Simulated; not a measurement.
# Al: a two-dimensional strain map

This session takes Al and sets out to map the energy over biaxial and axial strain.

This is Al in the hcp structure; at room conditions it is fcc.

Method: DFT PBEsol, scalar-relativistic, plane waves, PAW.

## 1. Starting point

The structure is hexagonal, space group P6_3/mmc (No. 194). Conventional cell: a = 2.812 Å, b = 2.812 Å, c = 4.867 Å, α = 90.00°, β = 90.00°, γ = 120.00°. Around Al (site symmetry -6m2) lie 12 Al at 2.81 to 2.93 Å.

As a file:

```
Al
1.0
     2.81246    0.00000    0.00000
    -1.40623    2.43566    0.00000
     0.00000    0.00000    4.86685
Al
2
Direct
  0.66667 0.33333 0.75000
  0.33333 0.66667 0.25000
```

It goes back to an entry of the Materials Project, which need not be the stable form.

The cell is taken as given, not relaxed at this level.

## 2. Zero of energy

The reference gives a free energy of -1049.0213 eV, pressure -1.34 GPa, largest force 0.000 eV/Å and gap on the mesh none (metal). It was computed beforehand with the settings of the runs below.

## 3. Next: a two-dimensional strain map

The cell is strained by p along both x and y and by q along z, with fractional coordinates fixed.

## 4. At p = -0.050, q = -0.050

Contents of input.yaml:

```yaml
crystal:
  lattice:
    - [2.6718325839, 0.0, 0.0]
    - [-1.3359162919, 2.3138748923, 0.0]
    - [0.0, 0.0, 4.6235075]
  atoms:
    - { symbol: Al, position: [0.6666666667, 0.3333333333, 0.75] }
    - { symbol: Al, position: [0.3333333333, 0.6666666667, 0.25] }
basis:
  ecutwfc: 420
kpoints:
  mp_grid: { grid: [21, 21, 10] }
hamiltonian:
  xc: pbesol
scf:
  occupations: { method: gaussian, width: 0.15 }
output:
  forces: true
  stress: true
  eigenvalues: true
```

The program printed, shortened:

```text
Warning: RAYON_NUM_THREADS=1 ignored (pool sized by the plan → 1); use --threads N
[...]
Pseudopotentials: kind: paw
Pseudopotential: Al, paw, valence charge 3, recommended cutoff 420 eV (normal), Al.paw
Functional definition: PBEsol
[...]
Crystal: 2 atoms, lattice volume = 28.584 Å³
Basis set: ecut = 420 eV, 549 PW (Γ), exchange–correlation on 36×36×64 points (8 copies of the dense FFT grid, shifted against one another)
Bands: 7, of which v1, the nominal top of the filled ones, is band 3 counted from 1 (2 counted from 0)
Symmetry: 24 space group operations
Space group: P63/mmc (ITA 194), of the structure as read, at distance tolerance 3.1e-5 Å
k-points: 288 of 4410
[...]
SCF iter   1: F=—  HF=-1048.858568 eV  |F-HF|=—  |Δ(HF+E_count)|=         —  Δρ=2.76e-3  dr2=2.30e-3  ethr=1.77e-3  ⟨swp⟩=5.3  Hψ=16366  notcnv=0
[...]
SCF iter   6: F=-1048.857799 eV  HF=-1048.857799 eV  |F-HF|=9.09e-13  |Δ(HF+E_count)|=  6.57e-11  Δρ=1.61e-7  dr2=5.06e-12  ethr=3.59e-12  ⟨swp⟩=1.7  Hψ=7190  notcnv=0
[...]
SCF converged after 6 iterations
Free energy (F): -1048.857799 eV
[...]
E sigma→0 (E₀):  -1048.853336 eV
Entropy (-TS):   -0.008926 eV (-4.463 meV/atom)
Fermi energy:    9.440045 eV
[...]
--- Forces (eV/Å), atoms counted from 1 ---
  atom   1  Al    -0.00000000     0.00000000     0.00000000
  atom   2  Al     0.00000000    -0.00000000     0.00000000
[...]
--- Stress (GPa, compression-positive) ---
       16.560147       0.000000       0.000000
       -0.000000      16.560147       0.000000
        0.000000       0.000000      10.097546
  P = ⅓ Tr σ = 14.4059 GPa (144.059 kbar)
--- Band table (eV; the first three rows and the last of 288) ---
  k-point 0: bands = ["-2.6944", "3.9548", "4.1329", "21.2377", "21.9524", "21.9524", "22.2274"]
[...]
```

Run time: 2.8 s. Hardware: 1 thread of an Arm CPU, shared host; peak memory 0.32 GiB.

## 5. At p = -0.050, q = 0.000

input.yaml: that of step 4 with these lines changed.

```diff
@@ -4,3 +4,3 @@
     - [-1.3359162919, 2.3138748923, 0.0]
-    - [0.0, 0.0, 4.6235075]
+    - [0.0, 0.0, 4.86685]
   atoms:
```

The program printed, shortened:

```text
Warning: RAYON_NUM_THREADS=1 ignored (pool sized by the plan → 1); use --threads N
[...]
[... 3 set-up lines as earlier in the session ...]
[...]
Crystal: 2 atoms, lattice volume = 30.088 Å³
Basis set: ecut = 420 eV, 575 PW (Γ), exchange–correlation on 36×36×72 points (8 copies of the dense FFT grid, shifted against one another)
Bands: 7, of which v1, the nominal top of the filled ones, is band 3 counted from 1 (2 counted from 0)
[... 2 set-up lines as earlier in the session ...]
k-points: 288 of 4410
[...]
SCF iter   1: F=—  HF=-1048.910643 eV  |F-HF|=—  |Δ(HF+E_count)|=         —  Δρ=2.12e-3  dr2=1.36e-3  ethr=1.77e-3  ⟨swp⟩=5.2  Hψ=16327  notcnv=0
[...]
SCF iter   6: F=-1048.910292 eV  HF=-1048.910292 eV  |F-HF|=1.02e-11  |Δ(HF+E_count)|=   1.02e-9  Δρ=3.91e-7  dr2=3.77e-11  ethr=4.60e-11  ⟨swp⟩=2.4  Hψ=6938  notcnv=0
[...]
SCF converged after 6 iterations
Free energy (F): -1048.910292 eV
[...]
E sigma→0 (E₀):  -1048.905392 eV
Entropy (-TS):   -0.009800 eV (-4.900 meV/atom)
Fermi energy:    8.862548 eV
[...]
--- Forces (eV/Å), atoms counted from 1 ---
  atom   1  Al    -0.00000000     0.00000000     0.00000000
  atom   2  Al     0.00000000    -0.00000000     0.00000000
[...]
--- Stress (GPa, compression-positive) ---
       12.999983      -0.000000       0.000000
       -0.000000      12.999983       0.000000
        0.000000       0.000000       1.680068
  P = ⅓ Tr σ = 9.2267 GPa (92.267 kbar)
--- Band table (eV; the first three rows and the last of 288) ---
  k-point 0: bands = ["-2.9086", "3.0173", "3.3626", "19.3641", "20.6485", "21.7288", "21.7288"]
[...]
```

It took 3 s on 1 thread of an Arm CPU, shared host; peak memory 0.33 GiB.

## 6. At p = -0.050, q = 0.050

input.yaml: that of step 5 with these lines changed.

```diff
@@ -4,3 +4,3 @@
     - [-1.3359162919, 2.3138748923, 0.0]
-    - [0.0, 0.0, 4.86685]
+    - [0.0, 0.0, 5.1101925]
   atoms:
```

The program printed, shortened:

```text
Warning: RAYON_NUM_THREADS=1 ignored (pool sized by the plan → 1); use --threads N
[...]
[... 3 set-up lines as earlier in the session ...]
[...]
Crystal: 2 atoms, lattice volume = 31.593 Å³
Basis set: ecut = 420 eV, 647 PW (Γ), exchange–correlation on 36×36×72 points (8 copies of the dense FFT grid, shifted against one another)
Bands: 7, of which v1, the nominal top of the filled ones, is band 3 counted from 1 (2 counted from 0)
[... 1 set-up line as earlier in the session ...]
Space group: P63/mmc (ITA 194), of the structure as read, at distance tolerance 3.2e-5 Å
k-points: 288 of 4410
[...]
SCF iter   1: F=—  HF=-1048.901084 eV  |F-HF|=—  |Δ(HF+E_count)|=         —  Δρ=1.54e-3  dr2=6.74e-4  ethr=1.77e-3  ⟨swp⟩=5.2  Hψ=16230  notcnv=0
[...]
SCF iter   6: F=-1048.901010 eV  HF=-1048.901010 eV  |F-HF|=4.04e-10  |Δ(HF+E_count)|=   8.18e-9  Δρ=1.49e-6  dr2=8.52e-10  ethr=3.76e-10  ⟨swp⟩=2.4  Hψ=6976  notcnv=0
[...]
SCF converged after 6 iterations
Free energy (F): -1048.901010 eV
[...]
E sigma→0 (E₀):  -1048.896055 eV
Entropy (-TS):   -0.009910 eV (-4.955 meV/atom)
Fermi energy:    8.280587 eV
[...]
--- Forces (eV/Å), atoms counted from 1 ---
  atom   1  Al    -0.00000000     0.00000000     0.00000000
  atom   2  Al     0.00000000    -0.00000000     0.00000000
[...]
--- Stress (GPa, compression-positive) ---
       10.111096      -0.000000       0.000000
       -0.000000      10.111096       0.000000
        0.000000       0.000000      -3.470910
  P = ⅓ Tr σ = 5.5838 GPa (55.838 kbar)
--- Band table (eV; the first three rows and the last of 288) ---
  k-point 0: bands = ["-3.1078", "2.0170", "2.8723", "17.6226", "18.1425", "21.4997", "21.4997"]
[...]
```

It took 3 s on 1 thread of an Arm CPU, shared host; peak memory 0.33 GiB.

## 7. p = 0.000, q = -0.050

input.yaml: that of step 6 with these lines changed.

```diff
@@ -2,5 +2,5 @@
   lattice:
-    - [2.6718325839, 0.0, 0.0]
-    - [-1.3359162919, 2.3138748923, 0.0]
-    - [0.0, 0.0, 5.1101925]
+    - [2.8124553515, 0.0, 0.0]
+    - [-1.4062276757, 2.4356577814, 0.0]
+    - [0.0, 0.0, 4.6235075]
   atoms:
```

The program printed, shortened:

```text
[...]
SCF converged after 6 iterations
Free energy (F): -1049.025388 eV
[...]
E sigma→0 (E₀):  -1049.019862 eV
Entropy (-TS):   -0.011052 eV (-5.526 meV/atom)
Fermi energy:    8.327780 eV
[...]
--- Forces (eV/Å), atoms counted from 1 ---
  atom   1  Al     0.00000000     0.00000000     0.00000000
  atom   2  Al    -0.00000000    -0.00000000    -0.00000000
[...]
--- Stress (GPa, compression-positive) ---
        2.531945      -0.000000       0.000000
       -0.000000       2.531945       0.000000
        0.000000       0.000000       2.400770
  P = ⅓ Tr σ = 2.4882 GPa (24.882 kbar)
--- Band table (eV; the first three rows and the last of 288) ---
  k-point 0: bands = ["-3.0941", "3.5310", "3.7970", "19.3025", "19.3025", "19.5420", "19.5420"]
[...]
```

Run time: 3.2 s. Hardware: 1 thread of an Arm CPU, shared host; peak memory 0.33 GiB.

## 8. p = 0.000, q = 0.050

input.yaml: that of step 7 with these lines changed.

```diff
@@ -4,3 +4,3 @@
     - [-1.4062276757, 2.4356577814, 0.0]
-    - [0.0, 0.0, 4.6235075]
+    - [0.0, 0.0, 5.1101925]
   atoms:
```

The program printed, shortened:

```text
[...]
SCF converged after 6 iterations
Free energy (F): -1048.967718 eV
[...]
E sigma→0 (E₀):  -1048.962600 eV
Entropy (-TS):   -0.010237 eV (-5.118 meV/atom)
Fermi energy:    7.259190 eV
[...]
--- Forces (eV/Å), atoms counted from 1 ---
  atom   1  Al     0.00000000     0.00000000     0.00000000
  atom   2  Al    -0.00000000    -0.00000000    -0.00000000
[...]
--- Stress (GPa, compression-positive) ---
       -2.313489      -0.000000       0.000000
       -0.000000      -2.313489       0.000000
        0.000000       0.000000      -7.030482
  P = ⅓ Tr σ = -3.8858 GPa (-38.858 kbar)
--- Band table (eV; the first three rows and the last of 288) ---
  k-point 0: bands = ["-3.4504", "1.7500", "2.4733", "17.2290", "17.7026", "19.0288", "19.0288"]
[...]
```

Run time: 4.9 s. Hardware: 1 thread of an Arm CPU, shared host; peak memory 0.34 GiB.

## 9. p = 0.050, q = -0.050

input.yaml: that of step 8 with these lines changed.

```diff
@@ -2,5 +2,5 @@
   lattice:
-    - [2.8124553515, 0.0, 0.0]
-    - [-1.4062276757, 2.4356577814, 0.0]
-    - [0.0, 0.0, 5.1101925]
+    - [2.9530781191, 0.0, 0.0]
+    - [-1.4765390595, 2.5574406705, 0.0]
+    - [0.0, 0.0, 4.6235075]
   atoms:
```

The program printed, shortened:

```text
Warning: RAYON_NUM_THREADS=1 ignored (pool sized by the plan → 1); use --threads N
[...]
[... 3 set-up lines as earlier in the session ...]
[...]
Crystal: 2 atoms, lattice volume = 34.918 Å³
Basis set: ecut = 420 eV, 687 PW (Γ), exchange–correlation on 40×40×64 points (8 copies of the dense FFT grid, shifted against one another)
Bands: 7, of which v1, the nominal top of the filled ones, is band 3 counted from 1 (2 counted from 0)
[... 1 set-up line as earlier in the session ...]
Space group: P63/mmc (ITA 194), of the structure as read, at distance tolerance 3.3e-5 Å
k-points: 288 of 4410
[...]
SCF iter   1: F=—  HF=-1048.990482 eV  |F-HF|=—  |Δ(HF+E_count)|=         —  Δρ=1.85e-3  dr2=1.46e-3  ethr=1.77e-3  ⟨swp⟩=5.1  Hψ=16277  notcnv=0
[...]
SCF iter   6: F=-1048.990121 eV  HF=-1048.990121 eV  |F-HF|=4.55e-13  |Δ(HF+E_count)|=  3.80e-11  Δρ=5.23e-8  dr2=1.06e-12  ethr=8.31e-12  ⟨swp⟩=1.6  Hψ=6902  notcnv=0
[...]
SCF converged after 6 iterations
Free energy (F): -1048.990121 eV
[...]
E sigma→0 (E₀):  -1048.985119 eV
Entropy (-TS):   -0.010004 eV (-5.002 meV/atom)
Fermi energy:    7.317149 eV
[...]
--- Forces (eV/Å), atoms counted from 1 ---
  atom   1  Al    -0.00000000     0.00000000     0.00000000
  atom   2  Al     0.00000000     0.00000000    -0.00000000
[...]
--- Stress (GPa, compression-positive) ---
       -5.321572       0.000000       0.000000
       -0.000000      -5.321572       0.000000
        0.000000       0.000000      -2.670612
  P = ⅓ Tr σ = -4.4379 GPa (-44.379 kbar)
--- Band table (eV; the first three rows and the last of 288) ---
  k-point 0: bands = ["-3.4328", "3.1691", "3.5142", "16.7206", "16.7206", "17.4001", "17.4001"]
[...]
```

Wall time 3.4 s (1 thread of an Arm CPU, shared host); peak memory 0.34 GiB.

## 10. p = 0.050, q = 0.000

input.yaml: that of step 9 with these lines changed.

```diff
@@ -4,3 +4,3 @@
     - [-1.4765390595, 2.5574406705, 0.0]
-    - [0.0, 0.0, 4.6235075]
+    - [0.0, 0.0, 4.86685]
   atoms:
```

The program printed, shortened:

```text
[...]
SCF converged after 6 iterations
Free energy (F): -1048.930717 eV
[...]
E sigma→0 (E₀):  -1048.925311 eV
Entropy (-TS):   -0.010814 eV (-5.407 meV/atom)
Fermi energy:    6.803559 eV
[...]
--- Forces (eV/Å), atoms counted from 1 ---
  atom   1  Al    -0.00000000     0.00000000     0.00000000
  atom   2  Al     0.00000000    -0.00000000     0.00000000
[...]
--- Stress (GPa, compression-positive) ---
       -7.066384      -0.000000       0.000000
        0.000000      -7.066384       0.000000
        0.000000       0.000000      -7.178808
  P = ⅓ Tr σ = -7.1039 GPa (-71.039 kbar)
--- Band table (eV; the first three rows and the last of 288) ---
  k-point 0: bands = ["-3.5929", "2.4632", "2.6013", "16.6083", "16.6083", "17.2362", "17.2362"]
[...]
```

It took 3.7 s on 1 thread of an Arm CPU, shared host; peak memory 0.34 GiB.

(Continued in part 2 of 2.)
